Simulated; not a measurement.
# TiCo3: a sublattice displacement scan, part 2 of 2

The task, for TiCo3: map the energy as every Ti atom is pushed off its site.

DFT PBEsol, scalar-relativistic, plane waves, PAW.

### 7 x = -0.250 Å

input.yaml reads:

```yaml
crystal:
  lattice:
    - [3.5282498927, 0.0, 0.0]
    - [0.0, 3.5282498927, 0.0]
    - [0.0, 0.0, 3.5282498927]
  atoms:
    - { symbol: Ti, position: [0.0708566591, 0.0, 0.0] }
    - { symbol: Co, position: [0.0, 0.5, 0.5], spin: 0.3 }
    - { symbol: Co, position: [0.5, 0.0, 0.5], spin: 0.3 }
    - { symbol: Co, position: [0.5, 0.5, 0.0], spin: 0.3 }
basis:
  ecutwfc: 420
kpoints:
  mp_grid: { grid: [14, 14, 14] }
hamiltonian:
  xc: pbesol
scf:
  occupations: { method: gaussian, width: 0.15 }
output:
  forces: true
  stress: true
  eigenvalues: true
  populations: true
magnetization:
  spin_polarized: true
```

The run is started by

```console
> dft run input.yaml --threads 1 --pin off --max-ram 2560MiB --backend cpu --events-out ev --progress --plain --runs-dir out
```

Output:

```text
Warning: RAYON_NUM_THREADS=1 ignored (pool sized by the plan → 1); use --threads N
Engine: dft, x86_64-unknown-linux-gnu
Pseudopotentials: kind: paw
Pseudopotential: Ti, paw, valence charge 12, recommended cutoff 420 eV (normal), Ti.paw
Pseudopotential: Co, paw, valence charge 17, recommended cutoff 420 eV (normal), Co.paw
Functional definition: PBEsol
  exchange = pbesol_x
  correlation = pbesol_c
Crystal: 4 atoms, lattice volume = 43.922 Å³
Basis set: ecut = 420 eV, 847 PW (Γ), exchange–correlation on 48×48×48 points (8 copies of the dense FFT grid, shifted against one another)
Bands: 39, of which v1, the nominal top of the filled ones, is band 32 counted from 1 (31 counted from 0)
Symmetry: 8 space group operations
Space group: P4mm (ITA 99), of the structure as read, at distance tolerance 3.5e-5 Å
Magnetic group: BNS 99.163 (UNI 823), of the structure as read, at distance tolerance 3.5e-5 Å
k-points: 288 of 2744 (time reversal used)
Non-local potential: Ti, projectors of the file, l = 0: 3, l = 1: 2, l = 2: 3, l = 3: 1
Non-local potential: Co, projectors of the file, l = 0: 3, l = 1: 2, l = 2: 3, l = 3: 1
PAW form: soft (Blöchl's): semilocal exchange-correlation on the pseudo side does not see the compensation charge
PAW frozen core: Ti, regenerated for the run's functional, and the local potential with it (the file was generated under x = pbe(κ = 0.804, μ = 0.2195149727645171), c = pbe(β = 0.06672455060314922))
PAW frozen core: Co, regenerated for the run's functional, and the local potential with it (the file was generated under x = pbe(κ = 0.804, μ = 0.2195149727645171), c = pbe(β = 0.06672455060314922))
PAW one-centre angular grid: Ti, 590 points (default); XC on 64 Gauss nodes
PAW one-centre angular grid: Co, 590 points (default); XC on 64 Gauss nodes
Initial density: superposition of atomic densities (chi_scale 0.1, normalization cell)
Starting moments: Σ|m| = 0.9 μB on 3 of 4 sites
Initial wavefunctions: pseudopotential atomic-orbital guess
Functional: x = pbesol(κ = 0.804, μ = 0.12345679012345678), c = pbesol(β = 0.046)
SCF iter   1: F=—  HF=-17753.701882 eV  |F-HF|=—  |Δ(HF+E_count)|=         —  Δρ=9.51e-2 (↑9.51e-2 ↓7.72e-2)  dr2=7.90e0  dr2_m=5.85e-2  M=0.517 μB ∫|m|=0.636 μB  β_m=0.30  ethr=3.10e-3  ⟨swp⟩=4.0  Hψ=67401  notcnv=0
Mixer restart at iter 1: flushing history
preconditioner: auto → Kerker (q_TF=auto, 2.897 Å⁻¹)  [metal: Δε(μ)=0.002 eV  Ē_g=9.623 eV  σ=0.150 eV  W_gap=0.01  n_scr=18 (ndim 8)  ℏωp=34.1 eV  f_vac=0.000  D(μ)=4.64/eV (n_scr^D=80)]
spin=Collinear: Kerker preconditioning applied to the charge; magnetization (m = ρ↑ − ρ↓) channel mixes plain (no charge-response kernel on spin).
SCF iter   2: F=—  HF=-17750.522969 eV  |F-HF|=—  |Δ(HF+E_count)|=    3.18e0  Δρ=2.64e-2 (↑2.64e-2 ↓2.62e-2)  dr2=8.52e-1  dr2_m=3.11e-2  M=0.762 μB ∫|m|=0.911 μB  β_m=0.31  ethr=3.10e-3  ⟨swp⟩=2.0  Hψ=38967  notcnv=0  defer=817
SCF iter   3: F=—  HF=-17751.604616 eV  |F-HF|=—  |Δ(HF+E_count)|=    1.08e0  Δρ=2.26e-2 (↑2.26e-2 ↓1.88e-2)  dr2=6.31e-1  dr2_m=2.12e-2  M=0.777 μB ∫|m|=0.941 μB  β_m=0.66  ethr=1.35e-3  ⟨swp⟩=2.0  Hψ=28711  notcnv=0  defer=805
SCF iter   4: F=—  HF=-17753.591095 eV  |F-HF|=—  |Δ(HF+E_count)|=    1.99e0  Δρ=2.26e-2 (↑2.06e-2 ↓2.26e-2)  dr2=7.87e-1  dr2_m=1.53e-3  M=0.703 μB ∫|m|=0.885 μB  β_m=0.83  ethr=1.00e-3  ⟨swp⟩=2.4  Hψ=37622  notcnv=0  defer=805
SCF iter   5: F=—  HF=-17753.765651 eV  |F-HF|=—  |Δ(HF+E_count)|=   1.75e-1  Δρ=6.99e-3 (↑6.99e-3 ↓3.22e-3)  dr2=1.94e-2  dr2_m=2.54e-3  M=0.527 μB ∫|m|=0.700 μB  β_m=0.91  ethr=1.00e-3  ⟨swp⟩=2.2  Hψ=36438  notcnv=0  defer=749
SCF iter   6: F=—  HF=-17753.765878 eV  |F-HF|=—  |Δ(HF+E_count)|=   2.26e-4  Δρ=3.77e-3 (↑3.77e-3 ↓1.42e-3)  dr2=3.31e-3  dr2_m=1.88e-3  M=0.513 μB ∫|m|=0.680 μB  β_m=0.88  ethr=3.08e-5  ⟨swp⟩=2.0  Hψ=38509  notcnv=0  defer=726
SCF iter   7: F=—  HF=-17753.764504 eV  |F-HF|=—  |Δ(HF+E_count)|=   1.37e-3  Δρ=1.53e-3 (↑1.53e-3 ↓1.40e-3)  dr2=2.06e-4  dr2_m=8.11e-4  M=0.490 μB ∫|m|=0.651 μB  β_m=0.93  ethr=5.25e-6  ⟨swp⟩=2.0  Hψ=33332  notcnv=0  defer=726
SCF iter   8: F=—  HF=-17753.764492 eV  |F-HF|=—  |Δ(HF+E_count)|=   1.17e-5  Δρ=1.79e-3 (↑6.44e-4 ↓1.79e-3)  dr2=5.16e-4  dr2_m=5.66e-4  M=0.476 μB ∫|m|=0.629 μB  β_m=0.93  ethr=3.27e-7  ⟨swp⟩=2.0  Hψ=40715  notcnv=0  defer=726
SCF iter   9: F=—  HF=-17753.764700 eV  |F-HF|=—  |Δ(HF+E_count)|=   2.07e-4  Δρ=1.37e-3 (↑1.37e-3 ↓1.31e-3)  dr2=1.57e-3  dr2_m=1.12e-4  M=0.446 μB ∫|m|=0.585 μB  β_m=0.69  ethr=3.27e-7  ⟨swp⟩=2.0  Hψ=40444  notcnv=0  defer=726
SCF iter  10: F=—  HF=-17753.764521 eV  |F-HF|=—  |Δ(HF+E_count)|=   1.79e-4  Δρ=4.59e-4 (↑3.11e-4 ↓4.59e-4)  dr2=1.36e-4  dr2_m=6.71e-6  M=0.414 μB ∫|m|=0.540 μB  β_m=0.76  ethr=3.27e-7  ⟨swp⟩=2.1  Hψ=41144  notcnv=0  defer=726
SCF iter  11: F=—  HF=-17753.764532 eV  |F-HF|=—  |Δ(HF+E_count)|=   1.08e-5  Δρ=1.98e-4 (↑1.83e-4 ↓1.98e-4)  dr2=4.11e-5  dr2_m=1.38e-6  M=0.424 μB ∫|m|=0.553 μB  β_m=0.81  ethr=2.17e-7  ⟨swp⟩=2.1  Hψ=30870  notcnv=0  defer=726
SCF iter  12: F=—  HF=-17753.764526 eV  |F-HF|=—  |Δ(HF+E_count)|=   5.43e-6  Δρ=1.57e-4 (↑5.78e-5 ↓1.57e-4)  dr2=1.48e-5  dr2_m=1.25e-6  M=0.424 μB ∫|m|=0.553 μB  β_m=0.81  ethr=6.53e-8  ⟨swp⟩=2.0  Hψ=30815  notcnv=0  defer=726
SCF iter  13: F=—  HF=-17753.764527 eV  |F-HF|=—  |Δ(HF+E_count)|=   8.14e-7  Δρ=7.40e-5 (↑2.62e-5 ↓7.40e-5)  dr2=1.37e-6  dr2_m=8.40e-7  M=0.423 μB ∫|m|=0.550 μB  β_m=0.91  ethr=2.35e-8  ⟨swp⟩=1.7  Hψ=26486  notcnv=0  defer=726
SCF iter  14: F=—  HF=-17753.764527 eV  |F-HF|=—  |Δ(HF+E_count)|=   1.02e-7  Δρ=3.23e-5 (↑3.23e-5 ↓2.50e-5)  dr2=1.07e-6  dr2_m=7.78e-9  M=0.419 μB ∫|m|=0.546 μB  β_m=0.95  ethr=2.17e-9  ⟨swp⟩=2.1  Hψ=37333  notcnv=0  defer=726
SCF iter  15: F=—  HF=-17753.764527 eV  |F-HF|=—  |Δ(HF+E_count)|=   2.95e-9  Δρ=1.20e-5 (↑1.20e-5 ↓7.69e-6)  dr2=1.17e-7  dr2_m=5.97e-9  M=0.420 μB ∫|m|=0.546 μB  β_m=0.87  ethr=1.69e-9  ⟨swp⟩=2.0  Hψ=26759  notcnv=0  defer=726
SCF iter  16: F=—  HF=-17753.764527 eV  |F-HF|=—  |Δ(HF+E_count)|=   1.51e-8  Δρ=4.36e-6 (↑1.53e-6 ↓4.36e-6)  dr2=8.30e-9  dr2_m=1.13e-9  M=0.419 μB ∫|m|=0.546 μB  β_m=0.93  ethr=1.86e-10  ⟨swp⟩=2.0  Hψ=30303  notcnv=0  defer=726
SCF iter  17: F=—  HF=-17753.764527 eV  |F-HF|=—  |Δ(HF+E_count)|=   2.74e-9  Δρ=3.79e-6 (↑2.47e-6 ↓3.79e-6)  dr2=1.16e-8  dr2_m=2.41e-10  M=0.419 μB ∫|m|=0.546 μB  β_m=0.93  ethr=1.32e-11  ⟨swp⟩=1.5  Hψ=26661  notcnv=0  defer=726
SCF iter  18: F=-17753.764527 eV  HF=-17753.764527 eV  |F-HF|=7.39e-10  |Δ(HF+E_count)|=  4.73e-10  Δρ=8.91e-7 (↑8.91e-7 ↓8.56e-7)  dr2=8.58e-10  dr2_m=2.37e-11  M=0.419 μB ∫|m|=0.546 μB  ethr=1.32e-11  ⟨swp⟩=7.6  Hψ=74351  notcnv=0
SCF 1 converged in 18 iterations: F = -17753.764527 eV  dr2 = 8.58e-10
SCF converged after 18 iterations
Magnetization: 0.4192 μB (31.7096 up, 31.2904 down)
Absolute magnetization: 0.5459 μB (∫|ρ↑−ρ↓|, with the PAW one-centre terms)
Spin contamination: 0.0129 ħ² per cell (⟨S²⟩ above its minimum at these occupations)
Per-site moments (μB) at R_I (Å): [(-0.03839443892512849, 0.9589814318872122), (0.2334295333513911, 1.0291253877501625), (0.12241897710853847, 0.9589814318872122), (0.12241897710853909, 0.9589814318872122)]
Free energy (F): -17753.764527 eV
Harris-Foulkes:  -17753.764527 eV  (|F-HF|=7.39e-10)
Internal energy: -17753.705458 eV  (E = F + TS)
E sigma→0 (E₀):  -17753.734993 eV
Entropy (-TS):   -0.059069 eV (-14.767 meV/atom)
Fermi energy:    18.926173 eV
--- Per-component energies (eV) ---
  E_band       = -788.597951
  E_kinetic    = 1652.138332
  E_local      = -9342.240993  (includes V_loc(G=0)·N_el)
  E_nonlocal   = 1372.873264
  E_hartree    = 3953.981384
  E_xc         = -575.551122
  E_vxc        = -742.527677  (∫ρ·V_xc dr)
  E_paw        = -5471.918387  (= ΣΔE_a)
  E_vpaw       = -1636.800620  (= ΣTr[D̂ρ^β])
  E_aug_tail   = 0.000260  (compensation charges beyond the density's cutoff)
  E_ewald      = -9343.692839
  E_core_change = 0.704642  (= ΣΔE_core)
  E_smearing   = -0.059069  (= −TS)
  E_closure    = 0.000000  (closes the sum)
  Σ components = -17753.764527   (vs F -17753.764527, Δ=0.00e0)
--- Forces (eV/Å), atoms counted from 1 ---
  atom   1  Ti    -2.40239773     0.00000000     0.00000000
  atom   2  Co    -0.00233309     0.00000000     0.00000000
  atom   3  Co     1.20236824    -0.00000000     0.00000000
  atom   4  Co     1.20236824     0.00000000     0.00000000
  max |Σ_I F_I| component: 5.66e-6 eV/Å
--- Stress (GPa, compression-positive) ---
        2.568551      -0.000000       0.000000
       -0.000000       3.579940       0.000000
        0.000000       0.000000       3.579940
  P = ⅓ Tr σ = 3.2428 GPa (32.428 kbar)
--- Band table (eV; the first three rows and the last of 576) ---
  k-point 0 ↑: bands = ["-75.5976", "-75.5428", "-75.5241", "-39.1381", "-39.0948", "-39.0948", "-38.9600", "-38.9600", "-38.9552", "-38.9112", "-38.8729", "-38.8729", "-37.0162", "-13.4399", "-13.4319", "-13.4319", "10.6832", "14.3514", "14.3698", "14.7676", "15.1689", "15.2827", "15.2827", "17.5278", "17.5278", "17.6444", "18.7191", "18.7612", "19.2951", "19.5809", "19.5860", "19.5860", "20.8407", "21.5308", "22.1762", "22.1762", "22.5602", "22.6396", "22.6396"]
  k-point 1 ↑: bands = ["-75.5972", "-75.5428", "-75.5246", "-39.1365", "-39.0932", "-39.0928", "-38.9603", "-38.9601", "-38.9557", "-38.9122", "-38.8762", "-38.8741", "-37.0149", "-13.4401", "-13.4358", "-13.4321", "10.7548", "14.3822", "14.4064", "14.7956", "15.1894", "15.3147", "15.3191", "17.4953", "17.5489", "17.6640", "18.6936", "18.7599", "19.2645", "19.4321", "19.4474", "19.5863", "20.8150", "21.3519", "21.8956", "22.1873", "22.4033", "22.4562", "23.1645"]
  k-point 2 ↑: bands = ["-75.5959", "-75.5428", "-75.5259", "-39.1320", "-39.0886", "-39.0866", "-38.9615", "-38.9606", "-38.9572", "-38.9149", "-38.8859", "-38.8776", "-37.0113", "-13.4473", "-13.4399", "-13.4326", "10.9670", "14.4511", "14.5263", "14.8781", "15.2535", "15.4071", "15.4264", "17.4031", "17.6092", "17.7169", "18.6066", "18.7650", "19.0518", "19.1017", "19.1821", "19.5866", "20.5489", "21.0292", "21.5045", "21.9235", "22.2636", "22.4818", "23.9050"]
  k-point 287 ↓: bands = ["-75.3964", "-75.3964", "-75.3083", "-38.9915", "-38.9689", "-38.8852", "-38.8852", "-38.7589", "-38.7267", "-38.6829", "-38.6711", "-38.6711", "-37.0389", "-13.5233", "-13.5213", "-13.5213", "14.3492", "14.4397", "14.4397", "15.2563", "17.1914", "17.1914", "17.3081", "17.6636", "17.6636", "17.7656", "17.7929", "18.1601", "18.6864", "19.5007", "19.5007", "19.5421", "19.6637", "19.6637", "19.8920", "21.4501", "21.4501", "21.4677", "22.0116"]
--- Löwdin populations: 4 sites ---
  site symbol       q [e]    m [muB]
     0     Ti     11.8961    -0.0495
     1     Co     16.7978     0.2329
     2     Co     16.8034     0.1236
     3     Co     16.8034     0.1236
  spilling = 0.011099 (of n_electrons = 63.000000)
Error: SIGTERM received: cancelled ahead of the end of the searches for a lower state and the checks behind the self-consistent cycle: the result that stood is reported, with what was made of it, and may lie above the state on which the run would have ended. A resume of <dir> goes on from the state saved last, or from a result that was left at `state.next`, and makes the searches and checks that nothing else bars: give the resume the same folder of runs
Name the folder of runs with --runs-dir
```

It took 3 min on 1 thread of Intel Xeon Platinum 8259CL at 2.50GHz (Skylake/Cascade Lake), shared host.

The SCF converged, but the job hit its time limit in the analysis after it, so its record is incomplete and it isn't used below.

### 8 The scan collected

```tsv
point	energy above the reference (meV/cell)	pressure (GPa)	largest force (eV/Å)
x = -0.500 Å	1241.2	13.2	5.27
x = 0.375 Å	679.0	7.5	3.74
```

### 9 Results

The summary covers parts 1 to 2.

```
                                   quantity                            value
                            points finished                                2
                          costliest of them  1241.2 meV/cell at x = -0.500 Å
step 3, run with xc_grid 4 (against step 2)                     0.0 meV/atom
```

What this shows: No fit is made from so few points.
